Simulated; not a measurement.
# GaBiO4: from a guess to a relaxed structure, part 3 of 4

Aim: relax a trial structure of GaBiO4 and see where it ends.

DFT PBE, scalar-relativistic, plane waves, PAW. The steps go on from the part before.

### Step 4. Another rough relaxation

The end of the coarse run is made exact in the group found at a tolerance of 0.06 Å and reduced to its primitive cell.

The input, input.yaml:

```yaml
crystal:
  lattice:
    - [5.6903518171, 0.0, 0.0]
    - [-2.8451759086, 4.9279892301, 0.0]
    - [0.0, 0.0, 3.1195135751]
  atoms:
    - { symbol: Ga, position: [0.6666666667, 0.3333333333, 0.0] }
    - { symbol: Bi, position: [0.0, 0.0, 0.0] }
    - { symbol: O, position: [0.3333333333, 0.6666666667, 0.0] }
    - { symbol: O, position: [0.6713512771, 0.8356756385, 0.5] }
    - { symbol: O, position: [0.1643243615, 0.8356756385, 0.5] }
    - { symbol: O, position: [0.1643243615, 0.3286487229, 0.5] }
basis:
  ecutwfc: 420
kpoints:
  mp_grid: { grid: [6, 6, 6] }
hamiltonian:
  xc: pbe
scf:
  occupations: { method: gaussian, width: 0.1 }
  lower_state_search: "off"
output:
  forces: true
  stress: true
  eigenvalues: true
relax:
  adjacent_minimum: "off"
  f_tol: 0.04
  max_steps: 70
  cell: { stress_tol: 0.4 }
```

The run is started by

```sh
dft run input.yaml --threads 1 --pin off --max-ram 2560MiB --backend cpu --events-out ev --progress --plain --runs-dir out
```

Standard output:

```text
Warning: RAYON_NUM_THREADS=1 ignored (pool sized by the plan → 1); use --threads N
Engine: dft, x86_64-unknown-linux-gnu
Pseudopotentials: kind: paw
Pseudopotential: Ga, paw, valence charge 13, recommended cutoff 420 eV (normal), Ga.paw
Pseudopotential: Bi, paw, valence charge 15, recommended cutoff 420 eV (normal), Bi.paw
Pseudopotential: O, paw, valence charge 6, recommended cutoff 420 eV (normal), O.paw
Functional definition: PBE
  parameter kappa = 0.804
  parameter beta = 0.06672455060314922
  exchange = pbe_x(kappa = kappa, mu = beta*pi^2/3)
  correlation = pbe_c(beta = beta)
Crystal: 6 atoms, lattice volume = 87.477 Å³
Basis set: ecut = 420 eV, 1715 PW (Γ), exchange–correlation on 80×80×48 points (8 copies of the dense FFT grid, shifted against one another)
Bands: 32, of which v1, the nominal top of the filled ones, is band 26 counted from 1 (25 counted from 0)
Symmetry: 12 space group operations
Space group: P-6m2 (ITA 187), of the structure as read, at distance tolerance 4.4e-5 Å
k-points: 28 of 216 (time reversal used)
Non-local potential: Ga, projectors of the file, l = 0: 2, l = 1: 2, l = 2: 3, l = 3: 1
Non-local potential: Bi, projectors of the file, l = 0: 2, l = 1: 2, l = 2: 2, l = 3: 2
Non-local potential: O, projectors of the file, l = 0: 2, l = 1: 2, l = 2: 1
PAW form: soft (Blöchl's): semilocal exchange-correlation on the pseudo side does not see the compensation charge
PAW one-centre angular grid: Ga, 590 points (default); XC on 64 Gauss nodes
PAW one-centre angular grid: Bi, 590 points (default); XC on 64 Gauss nodes
PAW one-centre angular grid: O, 110 points (default); XC on 64 Gauss nodes
Initial density: superposition of atomic densities (neutral atoms: chi_scale 0, normalization atom), corrected by the library's trained network
Initial wavefunctions: pseudopotential atomic-orbital guess
Functional: x = pbe(κ = 0.804, μ = 0.2195149727645171), c = pbe(β = 0.06672455060314922)
SCF iter   1: F=—  HF=-18436.981739 eV  |F-HF|=—  |Δ(HF+E_count)|=         —  Δρ=8.33e-3  dr2=7.69e-2  ethr=1.77e-3  ⟨swp⟩=6.0  Hψ=3802  notcnv=0
preconditioner: auto → Kerker (q_TF=auto, 2.502 Å⁻¹)  [metal: Δε(μ)=0.017 eV  Ē_g=14.157 eV  σ=0.100 eV  W_gap=0.10  n_scr=26 (ndim 8)  ℏωp=28.6 eV  f_vac=0.000  D(μ)=6.82/eV (n_scr^D=68)]
SCF iter   2: F=—  HF=-18436.977882 eV  |F-HF|=—  |Δ(HF+E_count)|=   3.86e-3  Δρ=4.59e-3  dr2=2.63e-2  ethr=1.48e-4  ⟨swp⟩=1.0  Hψ=1120  notcnv=0
SCF iter   3: F=—  HF=-18436.975847 eV  |F-HF|=—  |Δ(HF+E_count)|=   2.04e-3  Δρ=7.79e-4  dr2=5.08e-4  ethr=5.05e-5  ⟨swp⟩=1.0  Hψ=872  notcnv=0
SCF iter   4: F=—  HF=-18436.975866 eV  |F-HF|=—  |Δ(HF+E_count)|=   1.88e-5  Δρ=3.84e-4  dr2=1.32e-4  ethr=9.77e-7  ⟨swp⟩=2.0  Hψ=1398  notcnv=0
SCF iter   5: F=—  HF=-18436.975796 eV  |F-HF|=—  |Δ(HF+E_count)|=   6.97e-5  Δρ=1.93e-4  dr2=3.36e-5  ethr=2.54e-7  ⟨swp⟩=2.0  Hψ=1128  notcnv=0
SCF iter   6: F=—  HF=-18436.975786 eV  |F-HF|=—  |Δ(HF+E_count)|=   1.04e-5  Δρ=6.52e-5  dr2=5.71e-6  ethr=6.47e-8  ⟨swp⟩=2.0  Hψ=1198  notcnv=0
SCF iter   7: F=—  HF=-18436.975786 eV  |F-HF|=—  |Δ(HF+E_count)|=   6.85e-8  Δρ=2.68e-5  dr2=1.35e-6  ethr=1.10e-8  ⟨swp⟩=2.1  Hψ=1205  notcnv=0
SCF iter   8: F=—  HF=-18436.975785 eV  |F-HF|=—  |Δ(HF+E_count)|=   1.24e-7  Δρ=8.57e-6  dr2=1.17e-7  ethr=2.59e-9  ⟨swp⟩=2.3  Hψ=1539  notcnv=0
SCF iter   9: F=-18436.975785 eV  HF=-18436.975785 eV  |F-HF|=1.45e-8  |Δ(HF+E_count)|=   1.25e-8  Δρ=4.06e-6  dr2=2.14e-8  ethr=1.92e-10  ⟨swp⟩=7.4  Hψ=3245  notcnv=0
SCF 1 converged in 9 iterations: F = -18436.975785 eV  dr2 = 2.14e-8
relax step   1: F+E_penalty+E_count = -18436.97578547 eV  Δ(F+E_penalty+E_count) = +0.000e0 eV  max|allowed force component| = 1.579e-1 eV/Å  Δτ_max = 0.0000 Å  P = +0.007 GPa  Ω = 87.477 Å³  (9 SCF iters, dr2 threshold 1.00e-7 eV, accepted)
Crystal: 6 atoms, lattice volume = 88.163 Å³
Initial density: handed on by an earlier stage of this run
Initial wavefunctions: those handed on with the density
iter 1 solved again at ethr=4.13e-5 eV; its pass at ethr=3.10e-3 eV (dr2=2.15e-2 eV) is discarded
SCF iter   1: F=—  HF=-18436.981474 eV  |F-HF|=—  |Δ(HF+E_count)|=         —  Δρ=4.27e-3  dr2=2.18e-2  ethr=4.13e-5  ⟨swp⟩=1.4  Hψ=4241  notcnv=0
preconditioner: auto → Kerker (q_TF=auto, 2.498 Å⁻¹)  [metal: Δε(μ)=0.026 eV  Ē_g=14.150 eV  σ=0.100 eV  W_gap=0.15  n_scr=26 (ndim 8)  ℏωp=28.5 eV  f_vac=0.000  D(μ)=7.65/eV (n_scr^D=98)]
SCF iter   2: F=—  HF=-18436.979716 eV  |F-HF|=—  |Δ(HF+E_count)|=   1.76e-3  Δρ=1.85e-3  dr2=5.94e-3  ethr=4.13e-5  ⟨swp⟩=1.0  Hψ=896  notcnv=0
SCF iter   3: F=—  HF=-18436.979074 eV  |F-HF|=—  |Δ(HF+E_count)|=   6.42e-4  Δρ=3.99e-4  dr2=4.25e-4  ethr=1.14e-5  ⟨swp⟩=1.0  Hψ=896  notcnv=0
SCF iter   4: F=—  HF=-18436.979007 eV  |F-HF|=—  |Δ(HF+E_count)|=   6.72e-5  Δρ=1.88e-4  dr2=4.54e-5  ethr=8.18e-7  ⟨swp⟩=2.0  Hψ=1221  notcnv=0
SCF iter   5: F=—  HF=-18436.978991 eV  |F-HF|=—  |Δ(HF+E_count)|=   1.63e-5  Δρ=1.07e-4  dr2=1.96e-5  ethr=8.72e-8  ⟨swp⟩=2.0  Hψ=1154  notcnv=0
SCF iter   6: F=—  HF=-18436.978987 eV  |F-HF|=—  |Δ(HF+E_count)|=   3.70e-6  Δρ=3.90e-5  dr2=3.00e-6  ethr=3.78e-8  ⟨swp⟩=2.0  Hψ=1274  notcnv=0
SCF iter   7: F=-18436.978987 eV  HF=-18436.978987 eV  |F-HF|=1.29e-7  |Δ(HF+E_count)|=   2.61e-7  Δρ=9.84e-6  dr2=2.12e-7  ethr=1.15e-9  ⟨swp⟩=6.2  Hψ=3889  notcnv=0
SCF 2 converged in 7 iterations: F = -18436.978987 eV  dr2 = 2.12e-7
relax step   2: F+E_penalty+E_count = -18436.97898674 eV  Δ(F+E_penalty+E_count) = -3.201e-3 eV  max|allowed force component| = 5.054e-2 eV/Å  Δτ_max = 0.0158 Å  P = -0.015 GPa  Ω = 88.163 Å³  energy of the carried Pulay correction = -2.551e-3 eV  (7 SCF iters, dr2 threshold 6.00e-7 eV, accepted)
Crystal: 6 atoms, lattice volume = 88.361 Å³
Basis set: ecut = 420 eV, 1739 PW (Γ), exchange–correlation on 80×80×48 points (8 copies of the dense FFT grid, shifted against one another)
iter 1 solved again at ethr=9.89e-6 eV; its pass at ethr=3.10e-3 eV (dr2=5.14e-3 eV) is discarded
SCF iter   1: F=—  HF=-18436.979193 eV  |F-HF|=—  |Δ(HF+E_count)|=         —  Δρ=1.91e-3  dr2=5.16e-3  ethr=9.89e-6  ⟨swp⟩=1.0  Hψ=3555  notcnv=0
preconditioner: auto → Kerker (q_TF=auto, 2.498 Å⁻¹)  [metal: Δε(μ)=0.019 eV  Ē_g=14.154 eV  σ=0.100 eV  W_gap=0.11  n_scr=26 (ndim 8)  ℏωp=28.5 eV  f_vac=0.000  D(μ)=7.83/eV (n_scr^D=98)]
SCF iter   2: F=—  HF=-18436.978824 eV  |F-HF|=—  |Δ(HF+E_count)|=   3.69e-4  Δρ=9.07e-4  dr2=1.51e-3  ethr=9.89e-6  ⟨swp⟩=1.0  Hψ=896  notcnv=0
SCF iter   3: F=—  HF=-18436.978666 eV  |F-HF|=—  |Δ(HF+E_count)|=   1.58e-4  Δρ=1.63e-4  dr2=7.63e-5  ethr=2.90e-6  ⟨swp⟩=1.0  Hψ=896  notcnv=0
SCF iter   4: F=—  HF=-18436.978651 eV  |F-HF|=—  |Δ(HF+E_count)|=   1.46e-5  Δρ=8.38e-5  dr2=9.12e-6  ethr=1.47e-7  ⟨swp⟩=2.0  Hψ=1229  notcnv=0
SCF iter   5: F=—  HF=-18436.978649 eV  |F-HF|=—  |Δ(HF+E_count)|=   2.17e-6  Δρ=4.72e-5  dr2=3.62e-6  ethr=1.75e-8  ⟨swp⟩=2.0  Hψ=1110  notcnv=0
SCF iter   6: F=—  HF=-18436.978648 eV  |F-HF|=—  |Δ(HF+E_count)|=   9.10e-7  Δρ=1.89e-5  dr2=6.36e-7  ethr=6.96e-9  ⟨swp⟩=2.0  Hψ=1274  notcnv=0
SCF iter   7: F=-18436.978648 eV  HF=-18436.978648 eV  |F-HF|=3.33e-8  |Δ(HF+E_count)|=   5.11e-8  Δρ=5.67e-6  dr2=5.46e-8  ethr=3.07e-10  ⟨swp⟩=5.4  Hψ=3381  notcnv=0
SCF 3 converged in 7 iterations: F = -18436.978648 eV  dr2 = 5.46e-8
relax step   3: F+E_penalty+E_count = -18436.97864800 eV  Δ(F+E_penalty+E_count) = +3.387e-4 eV  max|allowed force component| = 1.422e-2 eV/Å  Δτ_max = 0.0073 Å  P = +0.013 GPa  Ω = 88.361 Å³  energy of the carried Pulay correction = -3.282e-3 eV  (7 SCF iters, dr2 threshold 1.60e-7 eV, accepted)
Initial wavefunctions: pseudopotential atomic-orbital guess (no wavefunctions were taken with the density)
iter 1 solved again at ethr=2.60e-7 eV; its pass at ethr=3.10e-3 eV (dr2=1.35e-4 eV) is discarded
SCF iter   1: F=—  HF=-18436.982224 eV  |F-HF|=—  |Δ(HF+E_count)|=         —  Δρ=1.71e-4  dr2=1.72e-6  ethr=2.60e-7  ⟨swp⟩=3.2  Hψ=6154  notcnv=0
preconditioner: auto → Kerker (q_TF=auto, 2.498 Å⁻¹)  [metal: Δε(μ)=0.027 eV  Ē_g=14.157 eV  σ=0.100 eV  W_gap=0.15  n_scr=26 (ndim 8)  ℏωp=28.5 eV  f_vac=0.000  D(μ)=7.80/eV (n_scr^D=98)]
SCF iter   2: F=—  HF=-18436.982392 eV  |F-HF|=—  |Δ(HF+E_count)|=   1.69e-4  Δρ=8.60e-5  dr2=3.97e-7  ethr=3.31e-9  ⟨swp⟩=2.0  Hψ=1540  notcnv=0
SCF iter   3: F=—  HF=-18436.982449 eV  |F-HF|=—  |Δ(HF+E_count)|=   5.65e-5  Δρ=1.13e-5  dr2=2.56e-8  ethr=7.63e-10  ⟨swp⟩=2.0  Hψ=1493  notcnv=0
SCF iter   4: F=—  HF=-18436.982450 eV  |F-HF|=—  |Δ(HF+E_count)|=   7.43e-7  Δρ=2.54e-6  dr2=4.84e-9  ethr=4.93e-11  ⟨swp⟩=2.0  Hψ=1357  notcnv=0
iter 5 did not close the SCF: its close was put off for the readings that it lacked (scf_convergence_deferred on its scf_iter line)
SCF iter   5: F=-18436.982450 eV  HF=-18436.982450 eV  |F-HF|=6.04e-9  |Δ(HF+E_count)|=   1.01e-8  Δρ=1.18e-6  dr2=1.95e-9  ethr=9.31e-12  ⟨swp⟩=2.0  Hψ=1132  notcnv=0
SCF iter   6: F=-18436.982450 eV  HF=-18436.982450 eV  |F-HF|=2.40e-10  |Δ(HF+E_count)|=   6.94e-9  Δρ=4.44e-7  dr2=4.05e-10  ethr=3.76e-12  ⟨swp⟩=3.0  Hψ=3027  notcnv=0
SCF 4 converged in 6 iterations: F = -18436.982450 eV  dr2 = 4.05e-10
relax step   4: F+E_penalty+E_count = -18436.98244973 eV  Δ(F+E_penalty+E_count) = -3.802e-3 eV  max|allowed force component| = 1.410e-2 eV/Å  Δτ_max = 0.0000 Å  P = +0.079 GPa  Ω = 88.361 Å³  stress off target by 1.95e-1 GPa  SCF on the basis re-selected at this cell (its energy is not comparable with the rows above)  (6 SCF iters)
basis re-selected at this cell: Δ(F+E_penalty+E_count) = -3.802e-3 eV, ΔP = +0.066 GPa vs the last step (what re-selecting the basis moved, of the pressure what is left beyond the Pulay correction that the steps carried, after the strain that the cell walked since its last selection, with what the two solves' SCF thresholds leave and, on support functions, any second-order correction that the steps lacked; it is no measure of the basis error at this ecutwfc). This SCF's stress stands 1.95e-1 GPa from its target on what of the cell is left free (relax.cell.stress_tol is 4.00e-1 GPa) and its largest allowed force component is 1.41e-2 eV/Å (relax.f_tol is 4.00e-2 eV/Å): within both
SCF converged after 6 iterations
Free energy (F): -18436.982450 eV
Harris-Foulkes:  -18436.982450 eV  (|F-HF|=2.40e-10)
Internal energy: -18436.943441 eV  (E = F + TS)
E sigma→0 (E₀):  -18436.962945 eV
Entropy (-TS):   -0.039009 eV (-6.501 meV/atom)
Fermi energy:    7.068172 eV
--- Per-component energies (eV) ---
  E_band       = -223.182586
  E_kinetic    = 1095.038192
  E_local      = -4702.525511  (includes V_loc(G=0)·N_el)
  E_nonlocal   = 1180.057767
  E_hartree    = 1799.884702
  E_xc         = -508.110447
  E_vxc        = -568.403288  (∫ρ·V_xc dr)
  E_paw        = -13275.586480  (= ΣΔE_a)
  E_vpaw       = -827.127404  (= ΣTr[D̂ρ^β])
  E_aug_tail   = 0.008493  (compensation charges beyond the density's cutoff)
  E_ewald      = -4025.710157
  E_smearing   = -0.039009  (= −TS)
  E_closure    = -0.000000  (closes the sum)
  Σ components = -18436.982450   (vs F -18436.982450, Δ=0.00e0)
--- Forces (eV/Å), atoms counted from 1 ---
  atom   1  Ga    -0.00000000     0.00000000    -0.00000000
  atom   2  Bi    -0.00000000     0.00000000    -0.00000000
  atom   3  O     -0.00000000     0.00000000    -0.00000000
  atom   4  O     -0.01221501    -0.00705234    -0.00000000
  atom   5  O      0.01221501    -0.00705234     0.00000000
  atom   6  O     -0.00000000     0.01410467     0.00000000
  max |Σ_I F_I| component: 1.04e-17 eV/Å
--- Stress (GPa, compression-positive) ---
        0.195297       0.000000      -0.000000
        0.000000       0.195297      -0.000000
       -0.000000      -0.000000      -0.153497
  P = ⅓ Tr σ = 0.0790 GPa (0.790 kbar)
--- Band table (eV; the first three rows and the last of 28) ---
  k-point 0: bands = ["-15.8851", "-15.6462", "-15.6462", "-15.4787", "-15.4787", "-11.9441", "-10.0105", "-10.0105", "-8.8920", "-8.0373", "-7.9396", "-7.9396", "-7.9117", "-7.9117", "-1.7798", "1.4820", "2.5738", "2.5738", "3.5267", "5.2105", "5.2105", "5.3451", "5.3451", "5.9353", "6.6180", "6.6180", "6.7961", "7.1162", "9.9793", "9.9793", "12.5837", "12.5837"]
  k-point 1: bands = ["-15.7465", "-15.6645", "-15.6645", "-15.5510", "-15.5510", "-11.7277", "-9.8186", "-9.8186", "-8.8761", "-7.9992", "-7.9394", "-7.9394", "-7.9259", "-7.9259", "-2.2255", "1.8023", "2.8615", "2.8615", "3.4109", "4.1135", "4.1135", "5.3930", "5.4807", "5.4807", "5.9954", "7.1348", "7.1348", "8.4874", "9.9034", "9.9034", "12.5394", "13.0291"]
  k-point 2: bands = ["-15.8068", "-15.8068", "-15.5757", "-15.5757", "-15.4699", "-11.1643", "-9.4338", "-9.4338", "-8.9407", "-7.9542", "-7.9542", "-7.9404", "-7.9404", "-7.9235", "-2.9950", "1.7246", "2.6730", "2.6730", "3.2704", "3.7879", "3.7879", "5.7289", "5.7289", "5.7461", "6.1183", "6.9162", "6.9162", "8.5006", "9.0126", "9.8353", "9.8353", "14.1088"]
  k-point 27: bands = ["-15.8948", "-15.8918", "-15.5693", "-15.5687", "-15.3318", "-10.5988", "-9.4558", "-9.2411", "-9.0661", "-7.9629", "-7.9618", "-7.9431", "-7.9379", "-7.8862", "-3.3890", "1.6415", "2.2312", "2.6685", "3.2557", "4.0869", "4.3627", "5.1316", "5.1766", "5.6811", "5.6877", "6.6515", "7.9378", "8.1458", "8.5731", "10.1115", "11.4289", "13.3126"]
--- Relaxed structure (3 steps of the walk, 3 accepted, 1 SCFs on fresh bases) ---
  F+E_penalty+E_count = -18436.98244973 eV   max|allowed force component| = 1.410e-2 eV/Å   (the final SCF, on the basis selected at the relaxed cell)
  cell:  # Å, volume = 88.3609 Å³
    - [5.7235565421181205, 2.9036120232853297e-11, -2.2696981715044568e-30]
    - [-2.8617782710842055, 4.956745365456392, -3.874313161350804e-19]
    - [-9.022720903658188e-35, -2.4525160134811555e-19, 3.1145645591733104]
  atoms:
    - { symbol: Ga, position: [0.6666666666666666, 0.3333333333333333, 5.416677968589101e-35] }
    - { symbol: Bi, position: [-2.6178137543794486e-17, 6.226574770026039e-18, -2.0579383056811964e-35] }
    - { symbol: O, position: [0.3333333333333333, 0.6666666666666667, 1.8055593228630336e-34] }
    - { symbol: O, position: [0.6760525275538143, 0.8380262637769071, 0.5] }
    - { symbol: O, position: [0.1619737362230929, 0.8380262637769075, 0.5] }
    - { symbol: O, position: [0.16197373622309277, 0.3239474724461856, 0.5] }
```

Run time: 48 s. Hardware: 1 thread of Intel Xeon Platinum 8259CL at 2.50GHz (Skylake/Cascade Lake), shared host; peak memory 0.43 GiB.

The steps of the relaxation:

| step | E - E(step 1) (eV/cell) | largest force component (eV/Å) | pressure (GPa) | volume (Å³) |
| --- | --- | --- | --- | --- |
| 1 | 0.0000 | 0.1579 | 0.01 | 87.48 |
| 2 | -0.0032 | 0.0505 | -0.01 | 88.16 |
| 3 | -0.0029 | 0.0142 | 0.01 | 88.36 |
| 4 | -0.0067 | 0.0141 | 0.08 | 88.36 |

Step 1 is the start. Step 4 repeats the geometry before it on a plane-wave basis chosen anew for that cell, so its energy need not be comparable with the rows above.

|  | before | after | change |
| --- | --- | --- | --- |
| a (Å) | 5.690 | 5.724 | +0.6 % |
| b (Å) | 5.690 | 5.724 | +0.6 % |
| c (Å) | 3.120 | 3.115 | -0.2 % |
| volume (Å³/atom) | 14.58 | 14.73 | +1.0 % |
| shortest distance (Å) | 2.249 | 2.237 | -0.5 % |
| space group (0.01 Å) | P-6m2 | P-6m2 | same |

Forces and stress were held to the start's 12 operations: a distortion of lower symmetry was not tested.

(Continued in part 4 of 4.)
